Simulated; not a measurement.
# MoPd: equation of state with LDA

MoPd:

```
Pd Mo
1.0
     1.38767    0.80117    4.64477
    -1.38767    0.80117    4.64477
     0.00000   -1.60234    4.64477
Pd Mo
1 1
Direct
  0.50000 0.50000 0.50000
  0.00000 0.00000 0.00000
```

The cell comes from a database or a generator and needn't be the stable form of this composition.

```json
{
 "Program": "unnamed code",
 "Task": "equation of state",
 "Functional": "LDA",
 "Potentials or basis": "all-electron LAPW, scalar-relativistic",
 "Basis error allowed": "0.001 eV/atom",
 "k mesh": "11 × 11 × 11",
 "Occupations": "fermi-dirac, width 0.05 eV",
 "Spin": "no spin polarisation"
}
```

The equilibrium volume is 14.51 Å³/atom (rough: see the caveat) and the bulk modulus at fixed shape and positions is 266 GPa (rough).

Energy against volume, from the lowest point:
| volume (Å³/atom) | energy (meV/atom) |
| --- | --- |
| 14.562 | 0.00 |
| 14.872 | 6.96 |
| 15.182 | 23.43 |
| 15.492 | 48.30 |
| 15.801 | 80.61 |
| 16.111 | 119.47 |
| 16.421 | 164.10 |


Caveat: the minimum lies near or beyond the end of the volumes run; the cell was scaled at fixed shape and fractional positions, which overstates the stiffness of a crystal with free parameters, most of all of layers and chains.

A run of the LDA equation of state behind this (2 atoms in its input) took 8.6 min on one thread of Arm Neoverse V1. The host was shared, and the program was a development build.
